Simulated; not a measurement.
# Al5Co2: one candidate structure, part 2 of 2

Aim: relax Al5Co2 from this start, structure listed in a database for this formula (P6_3/mmc, No. 194), and see where it ends.

DFT PBE, scalar-relativistic, plane waves, PAW. Earlier steps stand in the parts before.

**4. Relaxing cell and atoms**

File input.yaml:

```yaml
crystal:
  lattice:
    - [7.675589789, 0.0, 0.0]
    - [-3.8377948945, 6.6472557463, 0.0]
    - [0.0, 0.0, 7.5884536165]
  atoms:
    - { symbol: Al, position: [0.0, 0.0, 0.0] }
    - { symbol: Al, position: [0.0, 0.0, 0.5] }
    - { symbol: Al, position: [0.4679243813, 0.9358487626, 0.25] }
    - { symbol: Al, position: [0.5320756187, 0.4679243813, 0.75] }
    - { symbol: Al, position: [0.9358487626, 0.4679243813, 0.75] }
    - { symbol: Al, position: [0.0641512374, 0.5320756187, 0.25] }
    - { symbol: Al, position: [0.4679243813, 0.5320756187, 0.25] }
    - { symbol: Al, position: [0.5320756187, 0.0641512374, 0.75] }
    - { symbol: Al, position: [0.1941620525, 0.388324105, 0.9393341811] }
    - { symbol: Al, position: [0.8058379475, 0.1941620525, 0.4393341811] }
    - { symbol: Al, position: [0.388324105, 0.1941620525, 0.4393341811] }
    - { symbol: Al, position: [0.611675895, 0.8058379475, 0.9393341811] }
    - { symbol: Al, position: [0.1941620525, 0.8058379475, 0.9393341811] }
    - { symbol: Al, position: [0.8058379475, 0.611675895, 0.0606658189] }
    - { symbol: Al, position: [0.8058379475, 0.1941620525, 0.0606658189] }
    - { symbol: Al, position: [0.8058379475, 0.611675895, 0.4393341811] }
    - { symbol: Al, position: [0.388324105, 0.1941620525, 0.0606658189] }
    - { symbol: Al, position: [0.611675895, 0.8058379475, 0.5606658189] }
    - { symbol: Al, position: [0.1941620525, 0.388324105, 0.5606658189] }
    - { symbol: Al, position: [0.1941620525, 0.8058379475, 0.5606658189] }
    - { symbol: Co, position: [0.3333333333, 0.6666666667, 0.75] }
    - { symbol: Co, position: [0.6666666667, 0.3333333333, 0.25] }
    - { symbol: Co, position: [0.1273859547, 0.2547719095, 0.25] }
    - { symbol: Co, position: [0.8726140453, 0.1273859547, 0.75] }
    - { symbol: Co, position: [0.2547719095, 0.1273859547, 0.75] }
    - { symbol: Co, position: [0.7452280905, 0.8726140453, 0.25] }
    - { symbol: Co, position: [0.1273859547, 0.8726140453, 0.25] }
    - { symbol: Co, position: [0.8726140453, 0.7452280905, 0.75] }
basis:
  ecutwfc: 420
kpoints:
  mp_grid: { grid: [6, 6, 6] }
hamiltonian:
  xc: pbe
scf:
  occupations: { method: gaussian, width: 0.1 }
output:
  forces: true
  stress: true
  eigenvalues: true
relax:
  adjacent_minimum: "off"
  f_tol: 0.01
  max_steps: 80
  cell: { stress_tol: 0.05 }
```

The run is started by

```bash
dft run input.yaml --threads 4 --pin off --max-ram 10240MiB --backend cpu --events-out ev --progress --plain --runs-dir out
```

The log of the run:

```text
Warning: RAYON_NUM_THREADS=4 ignored (pool sized by the plan → 4); use --threads N
Engine: dft, aarch64-unknown-linux-gnu
Pseudopotentials: kind: paw
Pseudopotential: Al, paw, valence charge 3, recommended cutoff 420 eV (normal), Al.paw
Pseudopotential: Co, paw, valence charge 17, recommended cutoff 420 eV (normal), Co.paw
Functional definition: PBE
  parameter kappa = 0.804
  parameter beta = 0.06672455060314922
  exchange = pbe_x(kappa = kappa, mu = beta*pi^2/3)
  correlation = pbe_c(beta = beta)
Crystal: 28 atoms, lattice volume = 387.175 Å³
Basis set: ecut = 420 eV, 7531 PW (Γ), exchange–correlation on 108×108×108 points (8 copies of the dense FFT grid, shifted against one another)
Bands: 126, of which v1, the nominal top of the filled ones, is band 98 counted from 1 (97 counted from 0)
Symmetry: 24 space group operations
Space group: P63/mmc (ITA 194), of the structure as read, at distance tolerance 7.3e-5 Å
k-points: 28 of 216
Non-local potential: Al, projectors of the file, l = 0: 2, l = 1: 2, l = 2: 1
Non-local potential: Co, projectors of the file, l = 0: 3, l = 1: 2, l = 2: 3, l = 3: 1
PAW form: soft (Blöchl's): semilocal exchange-correlation on the pseudo side does not see the compensation charge
PAW one-centre angular grid: Al, 110 points (default); XC on 64 Gauss nodes
PAW one-centre angular grid: Co, 590 points (default); XC on 64 Gauss nodes
Initial density: superposition of atomic densities (neutral atoms: chi_scale 0, normalization atom), corrected by the library's trained network
Initial wavefunctions: pseudopotential atomic-orbital guess
Functional: x = pbe(κ = 0.804, μ = 0.2195149727645171), c = pbe(β = 0.06672455060314922)
SCF iter   1: F=—  HF=-51771.948154 eV  |F-HF|=—  |Δ(HF+E_count)|=         —  Δρ=3.88e-3  dr2=4.30e-2  ethr=1.77e-3  ⟨swp⟩=6.5  Hψ=14842  notcnv=0  defer=47
preconditioner: auto → Resta (q_TF=auto, 2.436 Å⁻¹)  ε∞=14.5  [insulator: Δε(μ)=0.113 eV  Ē_g=5.900 eV  σ=0.100 eV  W_gap=0.50  n_scr=82 (ndim 8)  ℏωp=21.7 eV  f_vac=0.000  D(μ)=3.29/eV (n_scr^D=8)  ε∞_Penn≈14.5]
SCF iter   2: F=—  HF=-51771.951477 eV  |F-HF|=—  |Δ(HF+E_count)|=   3.32e-3  Δρ=2.51e-3  dr2=2.07e-2  ethr=2.19e-5  ⟨swp⟩=2.0  Hψ=5737  notcnv=0  defer=60
SCF iter   3: F=—  HF=-51771.950331 eV  |F-HF|=—  |Δ(HF+E_count)|=   1.15e-3  Δρ=6.68e-4  dr2=2.04e-3  ethr=1.06e-5  ⟨swp⟩=2.4  Hψ=4073  notcnv=0  defer=60
SCF iter   4: F=—  HF=-51771.950151 eV  |F-HF|=—  |Δ(HF+E_count)|=   1.80e-4  Δρ=2.13e-4  dr2=1.81e-4  ethr=1.04e-6  ⟨swp⟩=2.2  Hψ=4617  notcnv=0  defer=60
SCF iter   5: F=—  HF=-51771.950119 eV  |F-HF|=—  |Δ(HF+E_count)|=   3.21e-5  Δρ=1.78e-4  dr2=9.78e-5  ethr=9.26e-8  ⟨swp⟩=2.0  Hψ=4768  notcnv=0  defer=60
SCF iter   6: F=—  HF=-51771.949989 eV  |F-HF|=—  |Δ(HF+E_count)|=   1.30e-4  Δρ=5.01e-5  dr2=6.38e-6  ethr=4.99e-8  ⟨swp⟩=2.0  Hψ=4000  notcnv=0  defer=60
SCF iter   7: F=-51771.949988 eV  HF=-51771.949988 eV  |F-HF|=5.61e-8  |Δ(HF+E_count)|=   2.55e-7  Δρ=4.61e-6  dr2=7.75e-8  ethr=5.10e-11  ⟨swp⟩=9.7  Hψ=17891  notcnv=0
SCF 1 converged in 7 iterations: F = -51771.949988 eV  dr2 = 7.75e-8
relax step   1: F+E_penalty+E_count = -51771.94998822 eV  Δ(F+E_penalty+E_count) = +0.000e0 eV  max|allowed force component| = 3.221e-2 eV/Å  Δτ_max = 0.0000 Å  P = +0.021 GPa  Ω = 387.175 Å³  (7 SCF iters, dr2 threshold 1.00e-7 eV, accepted)
[... 13 lines left out ...]
relax step   2: F+E_penalty+E_count = -51771.95064372 eV  Δ(F+E_penalty+E_count) = -6.555e-4 eV  max|allowed force component| = 1.035e-2 eV/Å  Δτ_max = 0.0023 Å  P = +0.017 GPa  Ω = 387.097 Å³  energy of the carried Pulay correction = +4.252e-5 eV  (6 SCF iters, dr2 threshold 6.48e-8 eV, accepted)
[... 10 lines left out ...]
relax step   3: F+E_penalty+E_count = -51771.95076218 eV  Δ(F+E_penalty+E_count) = -1.185e-4 eV  max|allowed force component| = 3.049e-3 eV/Å  Δτ_max = 0.0014 Å  P = +0.000 GPa  Ω = 387.140 Å³  energy of the carried Pulay correction = +1.901e-5 eV  (6 SCF iters, dr2 threshold 6.69e-9 eV, accepted)
[... 11 lines left out ...]
relax step   4: F+E_penalty+E_count = -51771.95073619 eV  Δ(F+E_penalty+E_count) = +2.599e-5 eV  max|allowed force component| = 3.052e-3 eV/Å  Δτ_max = 0.0000 Å  P = +0.000 GPa  Ω = 387.140 Å³  stress off target by 6.32e-3 GPa  SCF on the basis re-selected at this cell (its energy is not comparable with the rows above)  (6 SCF iters)
basis re-selected at this cell: Δ(F+E_penalty+E_count) = +2.599e-5 eV, ΔP = -0.000 GPa vs the last step (what re-selecting the basis moved, of the pressure what is left beyond the Pulay correction that the steps carried, after the strain that the cell walked since its last selection, with what the two solves' SCF thresholds leave and, on support functions, any second-order correction that the steps lacked; it is no measure of the basis error at this ecutwfc). This SCF's stress stands 6.32e-3 GPa from its target on what of the cell is left free (relax.cell.stress_tol is 5.00e-2 GPa) and its largest allowed force component is 3.05e-3 eV/Å (relax.f_tol is 1.00e-2 eV/Å): within both
SCF converged after 6 iterations
Free energy (F): -51771.950736 eV
Harris-Foulkes:  -51771.950736 eV  (|F-HF|=2.18e-11)
Internal energy: -51771.934369 eV  (E = F + TS)
E sigma→0 (E₀):  -51771.942553 eV
Entropy (-TS):   -0.016367 eV (-0.585 meV/atom)
Fermi energy:    10.822817 eV
--- Per-component energies (eV) ---
  E_band       = -2602.990488
  E_kinetic    = 4146.640736
  E_local      = -36353.210614  (includes V_loc(G=0)·N_el)
  E_nonlocal   = 3841.916075
  E_hartree    = 16010.532595
  E_xc         = -2085.981107
  E_vxc        = -2246.396296  (∫ρ·V_xc dr)
  E_paw        = -21484.764496  (= ΣΔE_a)
  E_vpaw       = -4013.005347  (= ΣTr[D̂ρ^β])
  E_aug_tail   = 0.000581  (compensation charges beyond the density's cutoff)
  E_ewald      = -15847.068139
  E_smearing   = -0.016367  (= −TS)
  E_closure    = 0.000000  (closes the sum)
  Σ components = -51771.950736   (vs F -51771.950736, Δ=0.00e0)
--- Forces (eV/Å), atoms counted from 1 ---
  atom   1  Al     0.00000000    -0.00000000     0.00000000
  atom   2  Al     0.00000000     0.00000000    -0.00000000
  atom   3  Al    -0.00000000     0.00305209    -0.00000000
  atom   4  Al    -0.00264319     0.00152605     0.00000000
  atom   5  Al     0.00264319     0.00152605    -0.00000000
  atom   6  Al    -0.00264319    -0.00152605     0.00000000
  atom   7  Al     0.00264319    -0.00152605     0.00000000
  atom   8  Al    -0.00000000    -0.00305209     0.00000000
  atom   9  Al    -0.00000000     0.00101607     0.00077420
  atom  10  Al    -0.00087994     0.00050803     0.00077420
  atom  11  Al     0.00087994     0.00050803     0.00077420
  atom  12  Al    -0.00087994    -0.00050803     0.00077420
  atom  13  Al     0.00087994    -0.00050803     0.00077420
  atom  14  Al    -0.00000000    -0.00101607    -0.00077420
  atom  15  Al    -0.00087994     0.00050803    -0.00077420
  atom  16  Al    -0.00000000    -0.00101607     0.00077420
  atom  17  Al     0.00087994     0.00050803    -0.00077420
  atom  18  Al    -0.00087994    -0.00050803    -0.00077420
  atom  19  Al    -0.00000000     0.00101607    -0.00077420
  atom  20  Al     0.00087994    -0.00050803    -0.00077420
  atom  21  Co     0.00000000     0.00000000     0.00000000
  atom  22  Co     0.00000000    -0.00000000    -0.00000000
  atom  23  Co    -0.00000000     0.00097430    -0.00000000
  atom  24  Co    -0.00084377     0.00048715    -0.00000000
  atom  25  Co     0.00084377     0.00048715    -0.00000000
  atom  26  Co    -0.00084377    -0.00048715     0.00000000
  atom  27  Co     0.00084377    -0.00048715     0.00000000
  atom  28  Co    -0.00000000    -0.00097430     0.00000000
  max |Σ_I F_I| component: 2.31e-17 eV/Å
--- Stress (GPa, compression-positive) ---
       -0.003139      -0.000000      -0.000000
        0.000000      -0.003139      -0.000000
       -0.000000      -0.000000       0.006316
  P = ⅓ Tr σ = 0.0000 GPa (0.000 kbar)
--- Band table (eV; the first three rows and the last of 28) ---
  k-point 0: bands = ["-83.7914", "-83.7913", "-83.7900", "-83.7900", "-83.7900", "-83.7900", "-83.6579", "-83.6579", "-47.1374", "-47.1373", "-47.1261", "-47.1256", "-47.1240", "-47.1240", "-47.1238", "-47.1238", "-47.1213", "-47.1213", "-47.1213", "-47.1213", "-47.0335", "-47.0335", "-47.0335", "-47.0335", "-47.0271", "-47.0270", "-46.9844", "-46.9844", "-46.9778", "-46.9778", "-46.9778", "-46.9778", "-0.1633", "2.1612", "2.4549", "2.8415", "2.8415", "3.0234", "3.0234", "3.3027", "3.8996", "4.7626", "4.7626", "5.0481", "5.1674", "5.1674", "5.3208", "5.3208", "5.6452", "5.6452", "5.9176", "6.4777", "6.7125", "7.8337", "7.8816", "7.8816", "7.9916", "8.0862", "8.0862", "8.4235", "8.4324", "8.4324", "8.4324", "8.5542", "8.5573", "8.5573", "8.5968", "8.6894", "8.6894", "8.7943", "8.7943", "8.8214", "8.8214", "8.8380", "8.8380", "9.0410", "9.1136", "9.1568", "9.1568", "9.1593", "9.1593", "9.4371", "9.4464", "9.4771", "9.4928", "9.5264", "9.6486", "9.6486", "9.6775", "9.6775", "9.6892", "9.6892", "9.9070", "9.9070", "10.6550", "10.6550", "10.6982", "11.7777", "11.7777", "11.9801", "12.3424", "12.3849", "12.3849", "12.4080", "12.4080", "12.7134", "13.0196", "13.3908", "13.3908", "13.5654", "13.6616", "13.6616", "13.7380", "13.7380", "13.8087", "13.8087", "14.0064", "14.0890", "14.1249", "14.1249", "14.2763", "14.3157", "14.3157", "14.4328", "14.4328", "14.7729"]
[... 3 lines left out ...]
--- Relaxed structure (3 steps of the walk, 3 accepted, 1 SCFs on fresh bases) ---
  F+E_penalty+E_count = -51771.95073619 eV   max|allowed force component| = 3.052e-3 eV/Å   (the final SCF, on the basis selected at the relaxed cell)
  cell:  # Å, volume = 387.1403 Å³
    - [7.67546961312428, 0.0, 0.0]
    - [-3.83773480656214, 6.647151670941144, 0.0]
    - [0.0, 0.0, 7.588008465425729]
  atoms:
    - { symbol: Al, position: [2.8070105222969622e-21, -4.2232604006192225e-21, 0.0] }
    - { symbol: Al, position: [2.807010522296961e-21, -4.223260400619225e-21, 0.5000000000000001] }
    - { symbol: Al, position: [0.4678361867691185, 0.935672373538237, 0.25000000000000006] }
    - { symbol: Al, position: [0.5321638132308815, 0.4678361867691185, 0.7500000000000001] }
    - { symbol: Al, position: [0.9356723735382368, 0.4678361867691185, 0.7500000000000001] }
    - { symbol: Al, position: [0.06432762646176318, 0.5321638132308815, 0.25000000000000006] }
    - { symbol: Al, position: [0.4678361867691184, 0.5321638132308815, 0.25000000000000006] }
    - { symbol: Al, position: [0.5321638132308815, 0.06432762646176315, 0.7500000000000001] }
    - { symbol: Al, position: [0.19425454422164545, 0.3885090884432909, 0.9397981356567606] }
    - { symbol: Al, position: [0.8057454557783544, 0.19425454422164545, 0.43979813565676057] }
    - { symbol: Al, position: [0.38850908844329085, 0.19425454422164545, 0.43979813565676057] }
    - { symbol: Al, position: [0.6114909115567089, 0.8057454557783545, 0.9397981356567606] }
    - { symbol: Al, position: [0.19425454422164545, 0.8057454557783545, 0.9397981356567606] }
    - { symbol: Al, position: [0.8057454557783544, 0.6114909115567089, 0.060201864343239465] }
    - { symbol: Al, position: [0.8057454557783544, 0.19425454422164545, 0.060201864343239465] }
    - { symbol: Al, position: [0.8057454557783544, 0.6114909115567089, 0.43979813565676057] }
    - { symbol: Al, position: [0.38850908844329085, 0.19425454422164545, 0.060201864343239465] }
    - { symbol: Al, position: [0.6114909115567089, 0.8057454557783545, 0.5602018643432396] }
    - { symbol: Al, position: [0.19425454422164545, 0.3885090884432909, 0.5602018643432396] }
    - { symbol: Al, position: [0.19425454422164545, 0.8057454557783545, 0.5602018643432396] }
    - { symbol: Co, position: [0.3333333333333333, 0.6666666666666667, 0.7500000000000001] }
    - { symbol: Co, position: [0.6666666666666666, 0.3333333333333333, 0.25000000000000006] }
    - { symbol: Co, position: [0.12744309036030085, 0.25488618072060176, 0.25000000000000006] }
    - { symbol: Co, position: [0.8725569096396991, 0.12744309036030085, 0.7500000000000001] }
    - { symbol: Co, position: [0.2548861807206017, 0.12744309036030085, 0.7500000000000001] }
    - { symbol: Co, position: [0.7451138192793981, 0.8725569096396991, 0.25000000000000006] }
    - { symbol: Co, position: [0.12744309036030094, 0.8725569096396991, 0.25000000000000006] }
    - { symbol: Co, position: [0.872556909639699, 0.7451138192793982, 0.7500000000000001] }
```

Run time: 1.8 min. Hardware: 4 threads of Arm Neoverse V2, shared host; peak memory 1.9 GiB.

Step by step:

```
step  E - E(step 1) (eV/cell)  largest force component (eV/Å)  pressure (GPa)  volume (Å³)
   1                   0.0000                          0.0322            0.02       387.18
   2                  -0.0007                          0.0103            0.02       387.10
   3                  -0.0008                          0.0030            0.00       387.14
   4                  -0.0007                          0.0031            0.00       387.14
```

Step 1 is the start. Step 4 repeats the geometry before it on a plane-wave basis chosen anew for that cell, so its energy need not be comparable with the rows above.

|  | before | after | change |
| --- | --- | --- | --- |
| a (Å) | 7.676 | 7.675 | 0.0 % |
| b (Å) | 7.676 | 7.675 | 0.0 % |
| c (Å) | 7.588 | 7.588 | 0.0 % |
| volume (Å³/atom) | 13.83 | 13.83 | 0.0 % |
| shortest distance (Å) | 2.343 | 2.344 | 0.0 % |
| space group (0.01 Å) | P6_3/mmc | P6_3/mmc | same |

The run keeps the 24 symmetry operations of the start, so it could not have lowered the symmetry.

**5. Results**

What follows sums up all 2 parts. Changes of volume or cell count from the first structure of part 1.

Formation energies count from the elements, computed with the same settings in runs not shown here.

```
                          quantity                                                                       value
                              cell  a = 7.675 Å, b = 7.675 Å, c = 7.588 Å, α = 90.00°, β = 90.00°, γ = 120.00°
                       space group                                                          P6_3/mmc (No. 194)
                            volume                                                               13.83 Å³/atom
                   gap on the mesh                                                                none (metal)
formation energy from the elements                                                              -0.452 eV/atom
```

What this shows: The space group stayed P6_3/mmc, and from the first guess the volume went from 13.44 to 13.83 Å³/atom. With -0.45 eV/atom it lies under the elements, which doesn't yet make it stable against other compounds of them. A spin-polarised run here lost its starting moments, which speaks against magnetism, though one start doesn't rule it out.
